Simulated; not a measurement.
# GaSb: P on a Sb site

Aim: put P on a Sb site into a supercell of GaSb (P6_3mc host), relax it, and see where its spin, its levels and any extra charge sit.

Program: an electronic-structure code. Level of theory: DFT PBE, scalar-relativistic, plane waves, PAW. These are calculated values, not measurements.

### 1 The starting structure

It takes space group P6_3mc (No. 186, hexagonal). The conventional cell has a = 4.321 Å, b = 4.321 Å, c = 7.133 Å, α = 90.00°, β = 90.00°, γ = 120.00°. Ga (site symmetry 3m) is surrounded by 4 Sb at 2.65 to 2.66 Å. Around Sb (site symmetry 3m) lie 4 Ga at 2.65 to 2.66 Å.

Structure file:

```xyz
48
Lattice="6.4808 -3.7417 7.1330 -6.4808 3.7417 7.1330 -6.4808 -11.2250 -7.1330" Properties=species:S:1:pos:R:3 pbc="T T T"
Ga   -2.1603    1.2472    3.5714
Ga   -2.1603    1.2472   10.7043
Ga   -4.3205   -9.9778    3.5713
Ga   -4.3205   -9.9778   -3.5616
Ga   -6.4808   -6.2361    3.5714
Ga    0.0000   -9.9778    3.5714
Ga   -8.6410   -2.4945    3.5714
Ga   -2.1603   -6.2361    3.5714
Ga    2.1603   -6.2361    3.5713
Ga   -4.3205   -2.4945    3.5713
Ga    0.0000   -2.4945    3.5714
Ga    0.0000   -2.4945   10.7043
Ga   -4.3205    2.4945    7.1378
Ga    2.1603   -1.2472    7.1378
Ga    0.0000  -12.4723    0.0049
Ga   -6.4808   -8.7306    0.0049
Ga   -2.1603   -8.7306    0.0049
Ga   -8.6410   -4.9889    0.0049
Ga   -4.3205   -4.9889    0.0049
Ga   -4.3205   -4.9889    7.1378
Ga    0.0000   -4.9889    7.1378
Ga    0.0000   -4.9889    0.0049
Ga   -2.1603   -1.2472    7.1378
Ga   -2.1603   -1.2472    0.0049
Sb   -2.1603    1.2472    6.2358
Sb    4.3205   -2.4945    6.2358
Sb   -4.3205   -9.9778    6.2358
Sb   -4.3205   -9.9778   -0.8972
Sb   -6.4808   -6.2361    6.2358
Sb   -6.4808   -6.2361   -0.8972
Sb   -2.1603   -6.2361   -0.8972
Sb   -2.1603   -6.2361    6.2358
Sb    2.1603   -6.2361    6.2358
Sb   -4.3205   -2.4945    6.2358
Sb    0.0000   -2.4945    6.2358
Sb   -6.4808    1.2472    6.2358
Sb    2.1603   -1.2472    2.6693
Sb    2.1603   -1.2472    9.8022
Sb   -6.4808   -8.7306   -4.4637
Sb   -6.4808   -8.7306    2.6693
Sb   -2.1603   -8.7306    2.6693
Sb   -8.6410   -4.9889    2.6693
Sb   -4.3205   -4.9889    2.6693
Sb    2.1603   -8.7306    2.6693
Sb   -6.4808   -1.2472    2.6693
Sb    0.0000   -4.9889    2.6693
Sb   -2.1603   -1.2472    9.8022
Sb   -2.1603   -1.2472    2.6693
```

The runs take a perfect supercell of 48 atoms; the defect goes to fractional position (0.270, 0.604, 0.000).

### 2 The perfect supercell

input.yaml reads:

```yaml
crystal:
  lattice:
    - [6.480779, -3.741679, 7.132965]
    - [-6.480779, 3.741679, 7.132965]
    - [-6.480779, -11.225038, -7.132964]
  atoms:
    - { symbol: Ga, position: [0.083675, 0.417008, 0.0] }
    - { symbol: Ga, position: [0.583675, 0.917008, 0.0] }
    - { symbol: Ga, position: [0.750341, 0.583674, 0.833333] }
    - { symbol: Ga, position: [0.250341, 0.083674, 0.833333] }
    - { symbol: Ga, position: [0.417009, 0.750342, 0.666667] }
    - { symbol: Ga, position: [0.917009, 0.250342, 0.666667] }
    - { symbol: Ga, position: [0.083675, 0.917008, 0.5] }
    - { symbol: Ga, position: [0.583675, 0.417008, 0.5] }
    - { symbol: Ga, position: [0.750341, 0.083674, 0.333333] }
    - { symbol: Ga, position: [0.250341, 0.583674, 0.333333] }
    - { symbol: Ga, position: [0.417009, 0.250342, 0.166667] }
    - { symbol: Ga, position: [0.917009, 0.750342, 0.166667] }
    - { symbol: Ga, position: [0.167008, 0.833675, 0.0] }
    - { symbol: Ga, position: [0.667008, 0.333675, 0.0] }
    - { symbol: Ga, position: [0.833674, 0.000341, 0.833333] }
    - { symbol: Ga, position: [0.333674, 0.500341, 0.833333] }
    - { symbol: Ga, position: [0.500342, 0.167009, 0.666667] }
    - { symbol: Ga, position: [0.000342, 0.667009, 0.666667] }
    - { symbol: Ga, position: [0.167008, 0.333675, 0.5] }
    - { symbol: Ga, position: [0.667008, 0.833675, 0.5] }
    - { symbol: Ga, position: [0.833674, 0.500341, 0.333333] }
    - { symbol: Ga, position: [0.333674, 0.000341, 0.333333] }
    - { symbol: Ga, position: [0.500342, 0.667009, 0.166667] }
    - { symbol: Ga, position: [0.000342, 0.167009, 0.166667] }
    - { symbol: Sb, position: [0.270442, 0.603775, 0.0] }
    - { symbol: Sb, position: [0.770442, 0.103775, 0.0] }
    - { symbol: Sb, position: [0.937108, 0.770441, 0.833333] }
    - { symbol: Sb, position: [0.437108, 0.270441, 0.833333] }
    - { symbol: Sb, position: [0.603776, 0.937109, 0.666667] }
    - { symbol: Sb, position: [0.103776, 0.437109, 0.666667] }
    - { symbol: Sb, position: [0.270442, 0.103775, 0.5] }
    - { symbol: Sb, position: [0.770442, 0.603775, 0.5] }
    - { symbol: Sb, position: [0.937108, 0.270441, 0.333333] }
    - { symbol: Sb, position: [0.437108, 0.770441, 0.333333] }
    - { symbol: Sb, position: [0.603776, 0.437109, 0.166667] }
    - { symbol: Sb, position: [0.103776, 0.937109, 0.166667] }
    - { symbol: Sb, position: [0.353775, 0.020442, 0.0] }
    - { symbol: Sb, position: [0.853775, 0.520442, 0.0] }
    - { symbol: Sb, position: [0.020441, 0.187108, 0.833333] }
    - { symbol: Sb, position: [0.520441, 0.687108, 0.833333] }
    - { symbol: Sb, position: [0.687109, 0.353776, 0.666667] }
    - { symbol: Sb, position: [0.187109, 0.853776, 0.666667] }
    - { symbol: Sb, position: [0.353775, 0.520442, 0.5] }
    - { symbol: Sb, position: [0.853775, 0.020442, 0.5] }
    - { symbol: Sb, position: [0.020441, 0.687108, 0.333333] }
    - { symbol: Sb, position: [0.520441, 0.187108, 0.333333] }
    - { symbol: Sb, position: [0.687109, 0.853776, 0.166667] }
    - { symbol: Sb, position: [0.187109, 0.353776, 0.166667] }
basis:
  ecutwfc: 420
  fft_grid_basis: typed
kpoints:
  mp_grid: { grid: [1, 1, 1] }
hamiltonian:
  xc: pbe
  pseudopotentials: { kind: paw }
scf:
  occupations: { method: gaussian, width: 0.05 }
output:
  forces: true
  stress: false
  eigenvalues: true
  bader: false
  write_density: true
  volumetric_format: npy
```

Launch:

```sh
$ dft run input.yaml --threads 8 --pin off --max-ram 16384MiB --backend cpu --events-out ev --progress --plain --runs-dir out
```

Log, cut to the lines that bear on the results:

```text
Warning: the atoms were moved onto the symmetric positions of the space group found under crystal.symmetry.tolerance 1.0e-5 (fractional; no operation is sought that the atoms, as they stand in a round, miss by more than twice it, and no atom is moved by as much as it), and the run uses [...]
Warning: RAYON_NUM_THREADS=8 ignored (pool sized by the plan → 8); use --threads N
[...]
Pseudopotentials: kind: paw
Pseudopotential: Ga, paw, valence charge 13, recommended cutoff 420 eV (normal), Ga.paw
Pseudopotential: Sb, paw, valence charge 15, recommended cutoff 420 eV (normal), Sb.paw
Functional definition: PBE
[...]
Crystal: 48 atoms, lattice volume = 1383.738 Å³
Basis set: ecut = 420 eV, 27057 PW (Γ), exchange–correlation on 144×144×200 points (8 copies of the dense FFT grid, shifted against one another)
[...]
SCF iter   1: F=—  HF=-246426.207737 eV  |F-HF|=—  |Δ(HF+E_count)|=         —  Δρ=2.24e-3  dr2=9.88e-2  ethr=1.77e-3  ⟨swp⟩=6.0  Hψ=1470  notcnv=0
[...]
SCF iter   9: F=-246426.162934 eV  HF=-246426.162934 eV  |F-HF|=4.42e-9  |Δ(HF+E_count)|=   3.16e-7  Δρ=1.22e-6  dr2=2.23e-8  ethr=1.49e-11  ⟨swp⟩=10.0  Hψ=1550  notcnv=0
[...]
SCF converged after 9 iterations
Free energy (F): -246426.162934 eV
[...]
E sigma→0 (E₀):  -246426.125154 eV
Entropy (-TS):   -0.075560 eV (-1.574 meV/atom)
Fermi energy:    7.727541 eV
[...]
--- Forces (eV/Å), atoms counted from 1 ---
  atom   1  Ga    -0.08970747     0.05179264     0.07465948
  atom   2  Ga    -0.08970747     0.05179264     0.07465948
  atom   3  Ga    -0.08970747     0.05179264     0.07465948
  atom   4  Ga    -0.08970747     0.05179264     0.07465948
  atom   5  Ga    -0.08970747     0.05179264     0.07465948
  atom   6  Ga    -0.08970747     0.05179264     0.07465948
  atom   7  Ga    -0.08970747     0.05179264     0.07465948
  atom   8  Ga    -0.08970747     0.05179264     0.07465948
[...]
--- Band table (eV) ---
[...]
```

Run time: 9.6 s. Hardware: 8 threads of Arm Neoverse V1, shared host; peak memory 1.8 GiB.

### 3 Relaxing the defect cell

Atoms within 3.2 Å of the site are nudged at random by about 0.03 Å, and the nearest get small starting moments, so that symmetry and spin can break.

Edit input.yaml of step 2 so:

```diff
@@ -6,3 +6,3 @@
   atoms:
-    - { symbol: Ga, position: [0.083675, 0.417008, 0.0] }
+    - { symbol: Ga, position: [0.080568638, 0.4195045511, -2.16951e-05], spin: 0.5 }
     - { symbol: Ga, position: [0.583675, 0.917008, 0.0] }
@@ -18,6 +18,6 @@
     - { symbol: Ga, position: [0.917009, 0.750342, 0.166667] }
-    - { symbol: Ga, position: [0.167008, 0.833675, 0.0] }
+    - { symbol: Ga, position: [0.1692311806, 0.8303832148, -0.0005316534], spin: 0.5 }
     - { symbol: Ga, position: [0.667008, 0.333675, 0.0] }
     - { symbol: Ga, position: [0.833674, 0.000341, 0.833333] }
-    - { symbol: Ga, position: [0.333674, 0.500341, 0.833333] }
+    - { symbol: Ga, position: [0.3314602507, 0.5029872724, 0.8363148966], spin: 0.5 }
     - { symbol: Ga, position: [0.500342, 0.167009, 0.666667] }
@@ -28,5 +28,5 @@
     - { symbol: Ga, position: [0.333674, 0.000341, 0.333333] }
-    - { symbol: Ga, position: [0.500342, 0.667009, 0.166667] }
+    - { symbol: Ga, position: [0.498336663, 0.6687373626, 0.1702879012], spin: 0.5 }
     - { symbol: Ga, position: [0.000342, 0.167009, 0.166667] }
-    - { symbol: Sb, position: [0.270442, 0.603775, 0.0] }
+    - { symbol: P, position: [0.2711564906, 0.6010915339, -6.77954e-05], spin: 0.5 }
     - { symbol: Sb, position: [0.770442, 0.103775, 0.0] }
@@ -54,2 +54,4 @@
     - { symbol: Sb, position: [0.187109, 0.353776, 0.166667] }
+magnetization:
+  spin_polarized: true
 basis:
@@ -67,5 +69,10 @@
   stress: false
-  eigenvalues: true
+  eigenvalues: false
   bader: false
-  write_density: true
+  write_density: false
   volumetric_format: npy
+  populations: true
+relax:
+  adjacent_minimum: "off"
+  max_steps: 30
+  f_tol: 0.05
```

Launch:

```sh
$ dft run input.yaml --threads 8 --pin off --max-ram 16384MiB --backend cpu --events-out ev --progress --plain --runs-dir out
```

Log:

```text
settings of this run that can trade accuracy for cost: output.eigenvalues: false. Do not mix this run's numbers with those of runs without the same settings; the input reference describes each key
Warning: RAYON_NUM_THREADS=8 ignored (pool sized by the plan → 8); use --threads N
Engine: dft, aarch64-unknown-linux-gnu
[... 2 set-up lines as earlier in the session ...]
Pseudopotential: P, paw, valence charge 5, recommended cutoff 420 eV (normal), P.paw
[... 2 set-up lines as earlier in the session ...]
  parameter kappa = 0.804
  parameter beta = 0.06672455060314922
  exchange = pbe_x(kappa = kappa, mu = beta*pi^2/3)
  correlation = pbe_c(beta = beta)
Crystal: 48 atoms, lattice volume = 1383.738 Å³
Basis set: ecut = 420 eV, 27057 PW (Γ), exchange–correlation on 144×144×200 points (8 copies of the dense FFT grid, shifted against one another)
Bands: 399, of which v1, the nominal top of the filled ones, is band 331 counted from 1 (330 counted from 0)
Symmetry: 1 space group operations
Space group: P1 (ITA 1), of the structure as read, at distance tolerance 1.1e-4 Å
Magnetic group: BNS 1.1 (UNI 1), of the structure as read, at distance tolerance 1.1e-4 Å
k-points: 1
Non-local potential: Ga, projectors of the file, l = 0: 2, l = 1: 2, l = 2: 3, l = 3: 1
Non-local potential: P, projectors of the file, l = 0: 2, l = 1: 2, l = 2: 2
Non-local potential: Sb, projectors of the file, l = 0: 2, l = 1: 2, l = 2: 2, l = 3: 2
PAW form: soft (Blöchl's): semilocal exchange-correlation on the pseudo side does not see the compensation charge
PAW one-centre angular grid: Ga, 590 points (default); XC on 64 Gauss nodes
PAW one-centre angular grid: P, 110 points (default); XC on 64 Gauss nodes
PAW one-centre angular grid: Sb, 590 points (default); XC on 64 Gauss nodes
Initial density: superposition of atomic densities (chi_scale 0.1, normalization cell)
Starting moments: Σ|m| = 2.5 μB on 5 of 48 sites
Initial wavefunctions: pseudopotential atomic-orbital guess
Functional: x = pbe(κ = 0.804, μ = 0.2195149727645171), c = pbe(β = 0.06672455060314922)
iter 1 solved again at ethr=1.36e-3 eV; its pass at ethr=3.10e-3 eV (dr2=8.98e0 eV) is discarded
SCF iter   1: F=—  HF=-240698.154347 eV  |F-HF|=—  |Δ(HF+E_count)|=         —  Δρ=1.83e-2 (↑1.78e-2 ↓1.83e-2)  dr2=9.01e0  dr2_m=2.03e0  M=0.740 μB ∫|m|=0.769 μB  β_m=0.30  ethr=1.36e-3  ⟨swp⟩=2.5  Hψ=4028  notcnv=0
preconditioner: auto → Kerker (q_TF=auto, 2.413 Å⁻¹)  [metal: Δε(μ)=0.012 eV  Ē_g=13.349 eV  σ=0.050 eV  W_gap=0.14  n_scr=316 (ndim 8)  ℏωp=20.7 eV  f_vac=0.021  D(μ)=55.12/eV (n_scr^D=446)]
spin=Collinear: Kerker preconditioning applied to the charge; magnetization (m = ρ↑ − ρ↓) channel mixes plain (no charge-response kernel on spin).
SCF iter   2: F=—  HF=-240697.684799 eV  |F-HF|=—  |Δ(HF+E_count)|=   4.70e-1  Δρ=1.39e-2 (↑1.31e-2 ↓1.39e-2)  dr2=5.62e0  dr2_m=1.01e0  M=0.621 μB ∫|m|=0.647 μB  β_m=0.30  ethr=1.36e-3  ⟨swp⟩=2.0  Hψ=806  notcnv=0
SCF iter   3: F=—  HF=-240697.161517 eV  |F-HF|=—  |Δ(HF+E_count)|=   5.23e-1  Δρ=6.98e-3 (↑6.50e-3 ↓6.98e-3)  dr2=6.90e-1  dr2_m=5.02e-1  M=0.511 μB ∫|m|=0.544 μB  β_m=0.30  ethr=8.50e-4  ⟨swp⟩=4.5  Hψ=1370  notcnv=0
SCF iter   4: F=—  HF=-240697.114323 eV  |F-HF|=—  |Δ(HF+E_count)|=   4.72e-2  Δρ=4.87e-3 (↑4.87e-3 ↓4.54e-3)  dr2=2.28e-1  dr2_m=2.50e-1  M=0.510 μB ∫|m|=0.533 μB  β_m=0.30  ethr=1.04e-4  ⟨swp⟩=4.5  Hψ=1370  notcnv=0  defer=60
SCF iter   5: F=—  HF=-240697.164422 eV  |F-HF|=—  |Δ(HF+E_count)|=   5.01e-2  Δρ=3.39e-3 (↑3.39e-3 ↓3.24e-3)  dr2=7.78e-2  dr2_m=1.25e-1  M=0.496 μB ∫|m|=0.515 μB  β_m=0.30  ethr=3.44e-5  ⟨swp⟩=2.0  Hψ=977  notcnv=0  defer=60
SCF iter   6: F=—  HF=-240697.209516 eV  |F-HF|=—  |Δ(HF+E_count)|=   4.51e-2  Δρ=2.42e-3 (↑2.15e-3 ↓2.42e-3)  dr2=2.60e-2  dr2_m=6.24e-2  M=0.470 μB ∫|m|=0.487 μB  β_m=0.30  ethr=1.18e-5  ⟨swp⟩=2.0  Hψ=1122  notcnv=0  defer=60
[... 117 lines left out ...]
    - { symbol: Ga, position: [0.17284650450813133, 0.3268547047482055, 0.5012336798921143] }
    - { symbol: Ga, position: [0.6718056354802663, 0.8260050960134916, 0.49951016833621775] }
    - { symbol: Ga, position: [0.8364186713520203, 0.4904773047263435, 0.330245544640621] }
    - { symbol: Ga, position: [0.3430066283971522, -0.006589294106151392, 0.3342312285405574] }
    - { symbol: Ga, position: [0.4879753525912547, 0.6522274447512294, 0.15268489547637434] }
    - { symbol: Ga, position: [0.012877726585297771, 0.16022426300576567, 0.16544324438287794] }
    - { symbol: P, position: [0.27463829246743576, 0.5969684028134182, 0.00025637984622875476] }
    - { symbol: Sb, position: [0.7773724138235992, 0.09899396676178035, 0.0002032728620182389] }
    - { symbol: Sb, position: [0.9450776053987251, 0.7645531426815138, 0.8349666102523235] }
    - { symbol: Sb, position: [0.4435161039693546, 0.27099869371061835, 0.8399494028801306] }
    - { symbol: Sb, position: [0.6103439623316234, 0.9327337207022339, 0.6693276598774056] }
    - { symbol: Sb, position: [0.11037792110580481, 0.43317782561840434, 0.6704558000561368] }
    - { symbol: Sb, position: [0.275212039868037, 0.09886064907688422, 0.500524036465072] }
    - { symbol: Sb, position: [0.7750198276417959, 0.5987505170828036, 0.4999549041156273] }
    - { symbol: Sb, position: [0.9414006426200736, 0.2634822267639533, 0.3311980584205647] }
    - { symbol: Sb, position: [0.4398939378059744, 0.7630949001628116, 0.3301120062735028] }
    - { symbol: Sb, position: [0.6042391812699499, 0.4313165776656398, 0.16061451942528465] }
    - { symbol: Sb, position: [0.11050191477455723, 0.9297333794508542, 0.16551972869314285] }
    - { symbol: Sb, position: [0.3431812612097688, 0.014842817298160116, 0.00012123077078309008] }
    - { symbol: Sb, position: [0.8584530146825751, 0.5301333280606859, 1.649327695581182e-5] }
    - { symbol: Sb, position: [0.018692545925938664, 0.19613587349946204, 0.8351878318150401] }
    - { symbol: Sb, position: [0.5103129795262618, 0.6893250840604952, 0.836325324629188] }
    - { symbol: Sb, position: [0.6793065543470793, 0.3575549434859709, 0.6674653458641636] }
    - { symbol: Sb, position: [0.18199623960768627, 0.8587654368554546, 0.6669464618165506] }
    - { symbol: Sb, position: [0.3464783140376333, 0.52503269123031, 0.500711335505521] }
    - { symbol: Sb, position: [0.8455395790682031, 0.024284715797382672, 0.499192331366048] }
    - { symbol: Sb, position: [0.011816642417944279, 0.6902136688054918, 0.33254281002688424] }
    - { symbol: Sb, position: [0.5151766199153371, 0.19202914584679626, 0.33311091471330445] }
    - { symbol: Sb, position: [0.6738962148425471, 0.8529197173597586, 0.1635896284766561] }
    - { symbol: Sb, position: [0.18351797666895348, 0.3608017619090848, 0.16482409325442238] }
--- Löwdin populations: 48 sites ---
  site symbol       q [e]    m [muB]
     0     Ga     13.1982    -0.0000
     1     Ga     13.2988    -0.0000
     2     Ga     13.3006    -0.0000
     3     Ga     13.2978     0.0000
     4     Ga     13.3012    -0.0000
     5     Ga     13.2972    -0.0000
     6     Ga     13.2992     0.0000
     7     Ga     13.2992     0.0000
     8     Ga     13.3012    -0.0000
     9     Ga     13.2974    -0.0000
    10     Ga     13.2978     0.0000
    11     Ga     13.3007    -0.0000
    12     Ga     13.2020    -0.0000
    13     Ga     13.3014     0.0000
    14     Ga     13.3014    -0.0000
    15     Ga     13.2101     0.0000
    16     Ga     13.3057     0.0000
    17     Ga     13.3016     0.0000
    18     Ga     13.3030     0.0000
    19     Ga     13.3030     0.0000
    20     Ga     13.3058     0.0000
    21     Ga     13.3018     0.0000
    22     Ga     13.2106     0.0000
    23     Ga     13.3011    -0.0000
    24      P      4.9883    -0.0000
    25     Sb     14.6506     0.0000
    26     Sb     14.6616     0.0000
    27     Sb     14.6634    -0.0000
    28     Sb     14.6671     0.0000
    29     Sb     14.6634     0.0000
    30     Sb     14.6564    -0.0000
    31     Sb     14.6563    -0.0000
    32     Sb     14.6670     0.0000
    33     Sb     14.6632     0.0000
    34     Sb     14.6631    -0.0000
    35     Sb     14.6615     0.0000
    36     Sb     14.6587     0.0000
    37     Sb     14.6610    -0.0000
    38     Sb     14.6636     0.0000
    39     Sb     14.6578    -0.0000
    40     Sb     14.6505    -0.0000
    41     Sb     14.6538     0.0000
    42     Sb     14.6522    -0.0000
    43     Sb     14.6522     0.0000
    44     Sb     14.6506    -0.0000
    45     Sb     14.6537    -0.0000
    46     Sb     14.6575    -0.0000
    47     Sb     14.6635     0.0000
  spilling = 0.001550 (of n_electrons = 662.000000)
settings of this run that can trade accuracy for cost: output.eigenvalues: false. Do not mix this run's numbers with those of runs without the same settings; the input reference describes each key
```

It took 92 s on 8 threads of Arm Neoverse V1, shared host; peak memory 3.1 GiB.

```csv
step,energy from step 1 (eV),largest force component (eV/Å)
1,0.000,1.301
2,-0.648,0.214
3,-0.722,0.111
4,-0.741,0.081
5,-0.757,0.059
6,-0.761,0.043
```

[end of part 1 of 3]
